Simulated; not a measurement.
**Ir3Rh: from a guess to a relaxed structure**

Where does this trial cell of Ir3Rh go when cell and atoms are let free?

Program: an electronic-structure code. Level of theory: DFT PBE, scalar-relativistic, plane waves, PAW. These are calculated values, not measurements.

### 1 Starting point

It takes space group P4/mmm (No. 123, tetragonal). Conventional cell: a = 2.709 Å, b = 2.709 Å, c = 7.661 Å, α = 90.00°, β = 90.00°, γ = 90.00°. Ir (site symmetry 4mm) has 8 Ir at 2.71 Å and 4 Rh at 2.71 Å as nearest neighbours. Around Ir (site symmetry 4/mmm) lie 12 Ir at 2.71 Å. Rh (site symmetry 4/mmm) has 8 Ir at 2.71 Å and 4 Rh at 2.71 Å as nearest neighbours.

Structure file:

```cif
data_structure
_symmetry_space_group_name_H-M 'P 1'
_symmetry_Int_Tables_number 1
_cell_length_a 2.7087
_cell_length_b 2.7087
_cell_length_c 7.6614
_cell_angle_alpha 90.000
_cell_angle_beta 90.000
_cell_angle_gamma 90.000
_cell_volume 56.21
loop_
_atom_site_label
_atom_site_type_symbol
_atom_site_fract_x
_atom_site_fract_y
_atom_site_fract_z
_atom_site_occupancy
Ir1 Ir 0.00000 0.00000 0.75000 1
Ir2 Ir 0.50000 0.50000 0.50000 1
Ir3 Ir 0.00000 0.00000 0.25000 1
Rh1 Rh 0.50000 0.50000 0.00000 1
```

The start is an ordering of an alloy on its end members' structure types: elements ordered on the sites of the Tb type, Rh/Ir on Tb (P4/mmm, No. 123).

### 2 A first look at the guess

input.yaml

```yaml
crystal:
  lattice:
    - [2.70870106, 0.0, 0.0]
    - [0.0, 2.70870106, 0.0]
    - [0.0, 0.0, 7.66136354]
  atoms:
    - { symbol: Ir, position: [0.0, 0.0, 0.75] }
    - { symbol: Ir, position: [0.5, 0.5, 0.5] }
    - { symbol: Ir, position: [0.0, 0.0, 0.25] }
    - { symbol: Rh, position: [0.5, 0.5, 0.0] }
basis:
  ecutwfc: 420
kpoints:
  mp_grid: { grid: [6, 6, 2] }
hamiltonian:
  xc: pbe
scf:
  occupations: { method: gaussian, width: 0.1 }
  lower_state_search: "off"
output:
  forces: true
  stress: true
  eigenvalues: true
```

On the command line:

```bash
$ dft run input.yaml --threads 1 --pin off --max-ram 2560MiB --backend cpu --events-out ev --progress --plain --runs-dir out
```

Output (excerpt; [...] marks lines left out):

```text
[...]
SCF converged after 7 iterations
Free energy (F): -42208.789125 eV
[...]
E sigma→0 (E₀):  -42208.782898 eV
Entropy (-TS):   -0.012453 eV (-3.113 meV/atom)
Fermi energy:    24.797876 eV
[...]
--- Forces (eV/Å), atoms counted from 1 ---
  atom   1  Ir     0.00000000     0.00000000    -0.15967014
  atom   2  Ir     0.00000000    -0.00000000     0.00000000
  atom   3  Ir     0.00000000     0.00000000     0.15967014
  atom   4  Rh     0.00000000    -0.00000000     0.00000000
[...]
--- Stress (GPa, compression-positive) ---
        8.573920       0.000000       0.000000
        0.000000       8.573920       0.000000
        0.000000       0.000000       5.940736
  P = ⅓ Tr σ = 7.6962 GPa (76.962 kbar)
--- Band table (eV; the first three rows and the last of 20) ---
[...]
```

Run time: 4.6 s. Hardware: 1 thread of Intel Xeon at 2.50GHz (Skylake/Cascade Lake), shared host; peak memory 0.36 GiB.

From the probe: pressure 7.7 GPa, largest force 0.16 eV/Å, gap on this mesh none (metal). A guess like this is first relaxed loosely on the coarse mesh.

### 3 Coarse relaxation

Edit input.yaml of step 2 so:

```diff
@@ -23 +23,6 @@
   eigenvalues: true
+relax:
+  adjacent_minimum: "off"
+  f_tol: 0.04
+  max_steps: 70
+  cell: { stress_tol: 0.4 }
```

On the command line:

```bash
$ dft run input.yaml --threads 1 --pin off --max-ram 2560MiB --backend cpu --events-out ev --progress --plain --runs-dir out
```

Output:

```text
Warning: RAYON_NUM_THREADS=1 ignored (pool sized by the plan → 1); use --threads N
Engine: dft, x86_64-unknown-linux-gnu
Pseudopotentials: kind: paw
Pseudopotential: Ir, paw, valence charge 17, recommended cutoff 420 eV (normal), Ir.paw
Pseudopotential: Rh, paw, valence charge 17, recommended cutoff 420 eV (normal), Rh.paw
Functional definition: PBE
  parameter kappa = 0.804
  parameter beta = 0.06672455060314922
  exchange = pbe_x(kappa = kappa, mu = beta*pi^2/3)
  correlation = pbe_c(beta = beta)
Crystal: 4 atoms, lattice volume = 56.212 Å³
Basis set: ecut = 420 eV, 1117 PW (Γ), exchange–correlation on 40×40×108 points (8 copies of the dense FFT grid, shifted against one another)
Bands: 41, of which v1, the nominal top of the filled ones, is band 34 counted from 1 (33 counted from 0)
Symmetry: 16 space group operations
Space group: P4/mmm (ITA 123), of the structure as read, at distance tolerance 3.8e-5 Å
k-points: 20 of 72
Non-local potential: Ir, projectors of the file, l = 0: 3, l = 1: 2, l = 2: 2, l = 3: 1
Non-local potential: Rh, projectors of the file, l = 0: 3, l = 1: 2, l = 2: 2, l = 3: 1
PAW form: soft (Blöchl's): semilocal exchange-correlation on the pseudo side does not see the compensation charge
PAW one-centre angular grid: Ir, 590 points (default); XC on 64 Gauss nodes
PAW one-centre angular grid: Rh, 590 points (default); XC on 64 Gauss nodes
Initial density: superposition of atomic densities (neutral atoms: chi_scale 0, normalization atom), corrected by the library's trained network
Initial wavefunctions: pseudopotential atomic-orbital guess
Functional: x = pbe(κ = 0.804, μ = 0.2195149727645171), c = pbe(β = 0.06672455060314922)
SCF iter   1: F=—  HF=-42208.789904 eV  |F-HF|=—  |Δ(HF+E_count)|=         —  Δρ=1.06e-2  dr2=3.20e-2  ethr=1.77e-3  ⟨swp⟩=5.9  Hψ=2768  notcnv=0  defer=2
preconditioner: auto → Kerker (q_TF=auto, 2.816 Å⁻¹)  [metal: Δε(μ)=0.063 eV  Ē_g=7.076 eV  σ=0.100 eV  W_gap=0.32  n_scr=18 (ndim 8)  ℏωp=29.7 eV  f_vac=0.000  D(μ)=2.41/eV (n_scr^D=18)]
SCF iter   2: F=—  HF=-42208.789928 eV  |F-HF|=—  |Δ(HF+E_count)|=   2.46e-5  Δρ=5.76e-3  dr2=1.06e-2  ethr=4.71e-5  ⟨swp⟩=1.5  Hψ=1040  notcnv=0  defer=2
SCF iter   3: F=—  HF=-42208.789130 eV  |F-HF|=—  |Δ(HF+E_count)|=   7.98e-4  Δρ=6.02e-4  dr2=4.12e-4  ethr=1.56e-5  ⟨swp⟩=2.2  Hψ=1114  notcnv=0  defer=2
SCF iter   4: F=—  HF=-42208.789112 eV  |F-HF|=—  |Δ(HF+E_count)|=   1.75e-5  Δρ=1.33e-4  dr2=2.96e-5  ethr=6.05e-7  ⟨swp⟩=1.1  Hψ=791  notcnv=0  defer=2
SCF iter   5: F=—  HF=-42208.789125 eV  |F-HF|=—  |Δ(HF+E_count)|=   1.27e-5  Δρ=4.81e-5  dr2=7.52e-6  ethr=4.36e-8  ⟨swp⟩=2.2  Hψ=1033  notcnv=0  defer=2
SCF iter   6: F=—  HF=-42208.789125 eV  |F-HF|=—  |Δ(HF+E_count)|=   5.27e-7  Δρ=1.73e-5  dr2=2.32e-7  ethr=1.11e-8  ⟨swp⟩=1.1  Hψ=797  notcnv=0  defer=2
SCF iter   7: F=-42208.789125 eV  HF=-42208.789125 eV  |F-HF|=4.21e-9  |Δ(HF+E_count)|=   1.57e-8  Δρ=3.53e-6  dr2=7.90e-9  ethr=1.47e-10  ⟨swp⟩=7.3  Hψ=2896  notcnv=0
SCF 1 converged in 7 iterations: F = -42208.789125 eV  dr2 = 7.90e-9
relax step   1: F+E_penalty+E_count = -42208.78912466 eV  Δ(F+E_penalty+E_count) = +0.000e0 eV  max|allowed force component| = 1.597e-1 eV/Å  Δτ_max = 0.0000 Å  P = +7.696 GPa  Ω = 56.212 Å³  (7 SCF iters, dr2 threshold 1.00e-7 eV, accepted)
Crystal: 4 atoms, lattice volume = 59.587 Å³
Basis set: ecut = 420 eV, 1189 PW (Γ), exchange–correlation on 40×40×108 points (8 copies of the dense FFT grid, shifted against one another)
Initial density: handed on by an earlier stage of this run
Initial wavefunctions: those handed on with the density
iter 1 solved again at ethr=2.87e-4 eV; its pass at ethr=3.10e-3 eV (dr2=1.95e-1 eV) is discarded
SCF iter   1: F=—  HF=-42208.754985 eV  |F-HF|=—  |Δ(HF+E_count)|=         —  Δρ=1.11e-2  dr2=1.96e-1  ethr=2.87e-4  ⟨swp⟩=1.1  Hψ=3455  notcnv=0
preconditioner: auto → Kerker (q_TF=auto, 2.789 Å⁻¹)  [metal: Δε(μ)=0.024 eV  Ē_g=6.556 eV  σ=0.100 eV  W_gap=0.13  n_scr=26 (ndim 8)  ℏωp=28.9 eV  f_vac=0.000  D(μ)=3.53/eV (n_scr^D=32)]
SCF iter   2: F=—  HF=-42208.746593 eV  |F-HF|=—  |Δ(HF+E_count)|=   8.39e-3  Δρ=5.03e-3  dr2=4.84e-2  ethr=2.87e-4  ⟨swp⟩=1.0  Hψ=820  notcnv=0
SCF iter   3: F=—  HF=-42208.744282 eV  |F-HF|=—  |Δ(HF+E_count)|=   2.31e-3  Δρ=8.13e-4  dr2=1.32e-3  ethr=7.12e-5  ⟨swp⟩=1.0  Hψ=820  notcnv=0
SCF iter   4: F=—  HF=-42208.744190 eV  |F-HF|=—  |Δ(HF+E_count)|=   9.23e-5  Δρ=1.65e-4  dr2=1.20e-4  ethr=1.95e-6  ⟨swp⟩=1.2  Hψ=825  notcnv=0
SCF iter   5: F=—  HF=-42208.744199 eV  |F-HF|=—  |Δ(HF+E_count)|=   8.94e-6  Δρ=5.08e-5  dr2=5.30e-6  ethr=1.76e-7  ⟨swp⟩=1.2  Hψ=825  notcnv=0
SCF iter   6: F=-42208.744198 eV  HF=-42208.744199 eV  |F-HF|=1.25e-7  |Δ(HF+E_count)|=   1.74e-7  Δρ=1.69e-5  dr2=1.99e-7  ethr=5.88e-10  ⟨swp⟩=5.5  Hψ=3027  notcnv=0
SCF 2 converged in 6 iterations: F = -42208.744198 eV  dr2 = 1.99e-7
relax step   2: F+E_penalty+E_count = -42208.74419846 eV  Δ(F+E_penalty+E_count) = +4.493e-2 eV  max|allowed force component| = 6.735e-2 eV/Å  Δτ_max = 0.0172 Å  P = -10.404 GPa  Ω = 59.587 Å³  energy of the carried Pulay correction = -1.972e-3 eV  (6 SCF iters, dr2 threshold 4.00e-7 eV, rejected (line search))
Crystal: 4 atoms, lattice volume = 57.613 Å³
Basis set: ecut = 420 eV, 1149 PW (Γ), exchange–correlation on 40×40×108 points (8 copies of the dense FFT grid, shifted against one another)
iter 1 solved again at ethr=8.45e-5 eV; its pass at ethr=3.10e-3 eV (dr2=5.74e-2 eV) is discarded
SCF iter   1: F=—  HF=-42208.824635 eV  |F-HF|=—  |Δ(HF+E_count)|=         —  Δρ=5.99e-3  dr2=5.54e-2  ethr=8.45e-5  ⟨swp⟩=1.1  Hψ=3449  notcnv=0
preconditioner: auto → Kerker (q_TF=auto, 2.805 Å⁻¹)  [metal: Δε(μ)=0.068 eV  Ē_g=6.841 eV  σ=0.100 eV  W_gap=0.36  n_scr=18 (ndim 8)  ℏωp=29.4 eV  f_vac=0.000  D(μ)=2.91/eV (n_scr^D=26)]
SCF iter   2: F=—  HF=-42208.822215 eV  |F-HF|=—  |Δ(HF+E_count)|=   2.42e-3  Δρ=2.80e-3  dr2=1.43e-2  ethr=8.14e-5  ⟨swp⟩=1.0  Hψ=820  notcnv=0
SCF iter   3: F=—  HF=-42208.821486 eV  |F-HF|=—  |Δ(HF+E_count)|=   7.29e-4  Δρ=4.43e-4  dr2=4.72e-4  ethr=2.10e-5  ⟨swp⟩=1.0  Hψ=820  notcnv=0
SCF iter   4: F=—  HF=-42208.821456 eV  |F-HF|=—  |Δ(HF+E_count)|=   2.99e-5  Δρ=8.64e-5  dr2=3.11e-5  ethr=6.94e-7  ⟨swp⟩=1.2  Hψ=825  notcnv=0
SCF iter   5: F=—  HF=-42208.821479 eV  |F-HF|=—  |Δ(HF+E_count)|=   2.32e-5  Δρ=3.08e-5  dr2=2.72e-6  ethr=4.57e-8  ⟨swp⟩=1.4  Hψ=829  notcnv=0
SCF iter   6: F=—  HF=-42208.821474 eV  |F-HF|=—  |Δ(HF+E_count)|=   5.51e-6  Δρ=9.26e-6  dr2=5.27e-8  ethr=4.00e-9  ⟨swp⟩=1.6  Hψ=848  notcnv=0
SCF iter   7: F=-42208.821474 eV  HF=-42208.821474 eV  |F-HF|=8.80e-10  |Δ(HF+E_count)|=   2.95e-9  Δρ=2.16e-6  dr2=2.48e-9  ethr=3.76e-12  ⟨swp⟩=3.3  Hψ=3283  notcnv=0
SCF 3 converged in 7 iterations: F = -42208.821474 eV  dr2 = 2.48e-9
relax step   3: F+E_penalty+E_count = -42208.82147366 eV  Δ(F+E_penalty+E_count) = -3.235e-2 eV  max|allowed force component| = 1.119e-2 eV/Å  Δτ_max = 0.0100 Å  P = -0.619 GPa  Ω = 57.613 Å³  energy of the carried Pulay correction = -8.330e-4 eV  (7 SCF iters, accepted)
Crystal: 4 atoms, lattice volume = 57.507 Å³
iter 1 solved again at ethr=2.68e-7 eV; its pass at ethr=3.10e-3 eV (dr2=1.82e-4 eV) is discarded
SCF iter   1: F=—  HF=-42208.821780 eV  |F-HF|=—  |Δ(HF+E_count)|=         —  Δρ=3.45e-4  dr2=1.81e-4  ethr=2.68e-7  ⟨swp⟩=2.2  Hψ=3232  notcnv=0
preconditioner: auto → Kerker (q_TF=auto, 2.806 Å⁻¹)  [metal: Δε(μ)=0.073 eV  Ē_g=6.855 eV  σ=0.100 eV  W_gap=0.36  n_scr=18 (ndim 8)  ℏωp=29.4 eV  f_vac=0.000  D(μ)=2.82/eV (n_scr^D=26)]
SCF iter   2: F=—  HF=-42208.821788 eV  |F-HF|=—  |Δ(HF+E_count)|=   7.54e-6  Δρ=1.56e-4  dr2=4.49e-5  ethr=2.66e-7  ⟨swp⟩=1.0  Hψ=820  notcnv=0
SCF iter   3: F=—  HF=-42208.821785 eV  |F-HF|=—  |Δ(HF+E_count)|=   2.29e-6  Δρ=2.68e-5  dr2=1.82e-6  ethr=6.61e-8  ⟨swp⟩=1.0  Hψ=820  notcnv=0
iter 4 did not close the SCF: its close was put off for the readings that it lacked (scf_convergence_deferred on its scf_iter line)
SCF iter   4: F=-42208.821785 eV  HF=-42208.821785 eV  |F-HF|=4.97e-8  |Δ(HF+E_count)|=   1.17e-7  Δρ=5.37e-6  dr2=5.81e-8  ethr=2.67e-9  ⟨swp⟩=1.0  Hψ=820  notcnv=0
iter 5 did not close the SCF: its close was put off for the readings that it lacked (scf_convergence_deferred on its scf_iter line)
SCF iter   5: F=-42208.821785 eV  HF=-42208.821785 eV  |F-HF|=1.34e-8  |Δ(HF+E_count)|=   8.19e-9  Δρ=2.22e-6  dr2=1.43e-8  ethr=8.55e-11  ⟨swp⟩=2.0  Hψ=1354  notcnv=0
SCF iter   6: F=-42208.821785 eV  HF=-42208.821785 eV  |F-HF|=1.38e-10  |Δ(HF+E_count)|=  8.66e-10  Δρ=5.77e-7  dr2=2.16e-10  ethr=2.10e-11  ⟨swp⟩=1.7  Hψ=1791  notcnv=0
SCF 4 converged in 6 iterations: F = -42208.821785 eV  dr2 = 2.16e-10
relax step   4: F+E_penalty+E_count = -42208.82178531 eV  Δ(F+E_penalty+E_count) = -3.117e-4 eV  max|allowed force component| = 1.005e-3 eV/Å  Δτ_max = 0.0007 Å  P = -0.036 GPa  Ω = 57.507 Å³  energy of the carried Pulay correction = -7.708e-4 eV  (6 SCF iters, dr2 threshold 4.00e-7 eV, accepted)
Initial wavefunctions: pseudopotential atomic-orbital guess (no wavefunctions were taken with the density)
iter 1 solved again at ethr=3.59e-8 eV; its pass at ethr=3.10e-3 eV (dr2=2.44e-5 eV) is discarded
SCF iter   1: F=—  HF=-42208.822334 eV  |F-HF|=—  |Δ(HF+E_count)|=         —  Δρ=4.09e-4  dr2=2.48e-6  ethr=3.59e-8  ⟨swp⟩=3.3  Hψ=4747  notcnv=0
preconditioner: auto → Kerker (q_TF=auto, 2.806 Å⁻¹)  [metal: Δε(μ)=0.073 eV  Ē_g=6.855 eV  σ=0.100 eV  W_gap=0.36  n_scr=18 (ndim 8)  ℏωp=29.4 eV  f_vac=0.000  D(μ)=2.81/eV (n_scr^D=26)]
SCF iter   2: F=—  HF=-42208.822477 eV  |F-HF|=—  |Δ(HF+E_count)|=   1.43e-4  Δρ=2.08e-4  dr2=6.42e-7  ethr=3.65e-9  ⟨swp⟩=1.0  Hψ=820  notcnv=0
iter 3 did not close the SCF: its close was put off for the readings that it lacked (scf_convergence_deferred on its scf_iter line)
SCF iter   3: F=-42208.822524 eV  HF=-42208.822524 eV  |F-HF|=1.01e-9  |Δ(HF+E_count)|=   4.70e-5  Δρ=2.00e-6  dr2=5.69e-10  ethr=9.44e-10  ⟨swp⟩=1.1  Hψ=854  notcnv=0
iter 4 did not close the SCF: its close was put off for the readings that it lacked (scf_convergence_deferred on its scf_iter line)
SCF iter   4: F=-42208.822524 eV  HF=-42208.822524 eV  |F-HF|=1.46e-11  |Δ(HF+E_count)|=  9.39e-10  Δρ=3.28e-7  dr2=3.97e-11  ethr=1.00e-12  ⟨swp⟩=2.0  Hψ=1476  notcnv=0
iter 5 did not close the SCF: its close was put off for the readings that it lacked (scf_convergence_deferred on its scf_iter line)
SCF iter   5: F=-42208.822524 eV  HF=-42208.822524 eV  |F-HF|=0.00e0  |Δ(HF+E_count)|=  7.28e-12  Δρ=8.26e-8  dr2=9.69e-12  ethr=1.00e-12  ⟨swp⟩=1.0  Hψ=820  notcnv=0
iter 6 did not close the SCF: its close was put off for the readings that it lacked (scf_convergence_deferred on its scf_iter line)
SCF iter   6: F=-42208.822524 eV  HF=-42208.822524 eV  |F-HF|=7.28e-12  |Δ(HF+E_count)|=    0.00e0  Δρ=1.90e-8  dr2=6.09e-13  ethr=1.00e-12  ⟨swp⟩=1.0  Hψ=820  notcnv=0
SCF iter   7: F=-42208.822524 eV  HF=-42208.822524 eV  |F-HF|=0.00e0  |Δ(HF+E_count)|=  7.28e-12  Δρ=8.96e-9  dr2=1.48e-13  ethr=1.00e-12  ⟨swp⟩=1.1  Hψ=1754  notcnv=0
SCF 5 converged in 7 iterations: F = -42208.822524 eV  dr2 = 1.48e-13
relax step   5: F+E_penalty+E_count = -42208.82252361 eV  Δ(F+E_penalty+E_count) = -7.383e-4 eV  max|allowed force component| = 1.041e-3 eV/Å  Δτ_max = 0.0000 Å  P = -0.057 GPa  Ω = 57.507 Å³  stress off target by 5.87e-2 GPa  SCF on the basis re-selected at this cell (its energy is not comparable with the rows above)  (7 SCF iters)
basis re-selected at this cell: Δ(F+E_penalty+E_count) = -7.383e-4 eV, ΔP = -0.021 GPa vs the last step (what re-selecting the basis moved, of the pressure what is left beyond the Pulay correction that the steps carried, after the strain that the cell walked since its last selection, with what the two solves' SCF thresholds leave and, on support functions, any second-order correction that the steps lacked; it is no measure of the basis error at this ecutwfc). This SCF's stress stands 5.87e-2 GPa from its target on what of the cell is left free (relax.cell.stress_tol is 4.00e-1 GPa) and its largest allowed force component is 1.04e-3 eV/Å (relax.f_tol is 4.00e-2 eV/Å): within both
SCF converged after 7 iterations
Free energy (F): -42208.822524 eV
Harris-Foulkes:  -42208.822524 eV  (|F-HF|=0.00e0)
Internal energy: -42208.808456 eV  (E = F + TS)
E sigma→0 (E₀):  -42208.815490 eV
Entropy (-TS):   -0.014067 eV (-3.517 meV/atom)
Fermi energy:    24.088623 eV
--- Per-component energies (eV) ---
  E_band       = -375.800850
  E_kinetic    = 2438.966016
  E_local      = -4860.867569  (includes V_loc(G=0)·N_el)
  E_nonlocal   = 571.557928
  E_hartree    = 1809.210404
  E_xc         = -1025.195231
  E_vxc        = -1178.065218  (∫ρ·V_xc dr)
  E_paw        = -31256.502936  (= ΣΔE_a)
  E_vpaw       = -965.813836  (= ΣTr[D̂ρ^β])
  E_aug_tail   = 0.001029  (compensation charges beyond the density's cutoff)
  E_ewald      = -9885.978097
  E_smearing   = -0.014067  (= −TS)
  E_closure    = 0.000000  (closes the sum)
  Σ components = -42208.822524   (vs F -42208.822524, Δ=0.00e0)
--- Forces (eV/Å), atoms counted from 1 ---
  atom   1  Ir     0.00000000     0.00000000     0.00104073
  atom   2  Ir     0.00000000     0.00000000     0.00000000
  atom   3  Ir     0.00000000     0.00000000    -0.00104073
  atom   4  Rh     0.00000000     0.00000000     0.00000000
  max |Σ_I F_I| component: 2.17e-19 eV/Å
--- Stress (GPa, compression-positive) ---
       -0.058685       0.000000       0.000000
        0.000000      -0.058685       0.000000
        0.000000       0.000000      -0.052161
  P = ⅓ Tr σ = -0.0565 GPa (-0.565 kbar)
--- Band table (eV; the first three rows and the last of 20) ---
  k-point 0: bands = ["-68.6512", "-68.4202", "-68.4164", "-54.7005", "-25.7286", "-25.3476", "-25.3476", "-25.3346", "-25.1767", "-25.0819", "-25.0819", "-25.0436", "-25.0436", "-22.6204", "-22.3812", "-22.3812", "13.8755", "16.5388", "16.6395", "17.3686", "17.8682", "18.7597", "19.1240", "20.6259", "20.6259", "20.8211", "21.5377", "21.6298", "22.4178", "22.4178", "22.5848", "22.5848", "23.0780", "23.1531", "23.7858", "24.1551", "25.0337", "25.5299", "25.5299", "26.3933", "35.1113"]
  k-point 1: bands = ["-68.6512", "-68.4203", "-68.4163", "-54.7005", "-25.7255", "-25.3483", "-25.3473", "-25.3473", "-25.1657", "-25.0844", "-25.0844", "-25.0414", "-25.0414", "-22.6208", "-22.3812", "-22.3812", "14.2813", "15.4468", "16.9126", "17.5226", "17.8859", "18.1506", "19.9875", "20.3990", "20.9612", "20.9612", "21.2854", "21.2854", "22.4856", "22.4901", "23.3143", "23.3184", "23.7105", "23.7437", "24.2288", "24.2288", "24.5639", "24.5639", "24.5891", "24.8297", "37.6609"]
  k-point 2: bands = ["-68.6453", "-68.4153", "-68.4124", "-54.6930", "-25.7045", "-25.5009", "-25.3305", "-25.2732", "-25.2454", "-25.1403", "-25.1157", "-25.0737", "-25.0440", "-22.6130", "-22.4620", "-22.3749", "14.6303", "16.9443", "17.1186", "17.9497", "18.1429", "19.2147", "19.5716", "20.2382", "20.7974", "20.8089", "20.9054", "21.1594", "21.8455", "21.8561", "22.7152", "22.8566", "23.2263", "23.6422", "23.8109", "24.0927", "24.3897", "24.4117", "25.2006", "29.7622", "32.6447"]
  k-point 19: bands = ["-68.6078", "-68.3808", "-68.3808", "-54.6402", "-25.7331", "-25.7331", "-25.4883", "-25.4323", "-25.4323", "-25.3440", "-25.3440", "-25.2545", "-25.2536", "-22.6693", "-22.6693", "-22.5732", "17.1406", "17.3296", "17.6960", "17.7389", "17.7389", "18.2256", "18.3675", "18.3675", "22.3435", "22.3435", "22.5955", "22.5955", "23.7178", "23.9837", "23.9924", "24.1578", "24.9039", "25.6049", "25.8357", "25.8364", "29.3560", "29.3560", "30.1369", "30.1369", "32.8855"]
--- Relaxed structure (4 steps of the walk, 3 accepted, 1 SCFs on fresh bases) ---
  F+E_penalty+E_count = -42208.82252361 eV   max|allowed force component| = 1.041e-3 eV/Å   (the final SCF, on the basis selected at the relaxed cell)
  cell:  # Å, volume = 57.5072 Å³
    - [2.734701023900301, 5.447352497656901e-34, 0.0]
    - [5.447352497656901e-34, 2.734701023900301, 0.0]
    - [0.0, 0.0, 7.689581241141596]
  atoms:
    - { symbol: Ir, position: [-2.343436707792462e-36, -6.110294230688493e-36, 0.7487759749210822] }
    - { symbol: Ir, position: [0.5, 0.5, 0.5] }
    - { symbol: Ir, position: [-2.898918001491416e-36, -6.665775524387448e-36, 0.2512240250789178] }
    - { symbol: Rh, position: [0.5, 0.5, 0.0] }
```

Wall time 23 s (1 thread of Intel Xeon at 2.50GHz (Skylake/Cascade Lake), shared host); peak memory 0.39 GiB.

The steps of the relaxation:

| step | energy from step 1 (eV/cell) | largest force component (eV/Å) | pressure (GPa) | volume (Å³) |
| --- | --- | --- | --- | --- |
| 1 | 0.0000 | 0.1597 | 7.70 | 56.21 |
| 2 | 0.0449 | 0.0674 | -10.40 | 59.59 |
| 3 | -0.0323 | 0.0112 | -0.62 | 57.61 |
| 4 | -0.0327 | 0.0010 | -0.04 | 57.51 |
| 5 | -0.0334 | 0.0010 | -0.06 | 57.51 |

Step 1 is the start. Step 5 repeats the geometry before it on a plane-wave basis chosen anew for that cell, so its energy need not be comparable with the rows above. Step 2 was tried and not accepted.

|  | before | after | change |
| --- | --- | --- | --- |
| a (Å) | 2.709 | 2.735 | +1.0 % |
| b (Å) | 2.709 | 2.735 | +1.0 % |
| c (Å) | 7.661 | 7.690 | +0.4 % |
| volume (Å³/atom) | 14.05 | 14.38 | +2.3 % |
| shortest distance (Å) | 2.709 | 2.720 | +0.4 % |
| space group (0.01 Å) | P4/mmm | P4/mmm | same |

The run keeps the 16 symmetry operations of the start, so it could not have lowered the symmetry.

(Part 1 of 2 ends here.)
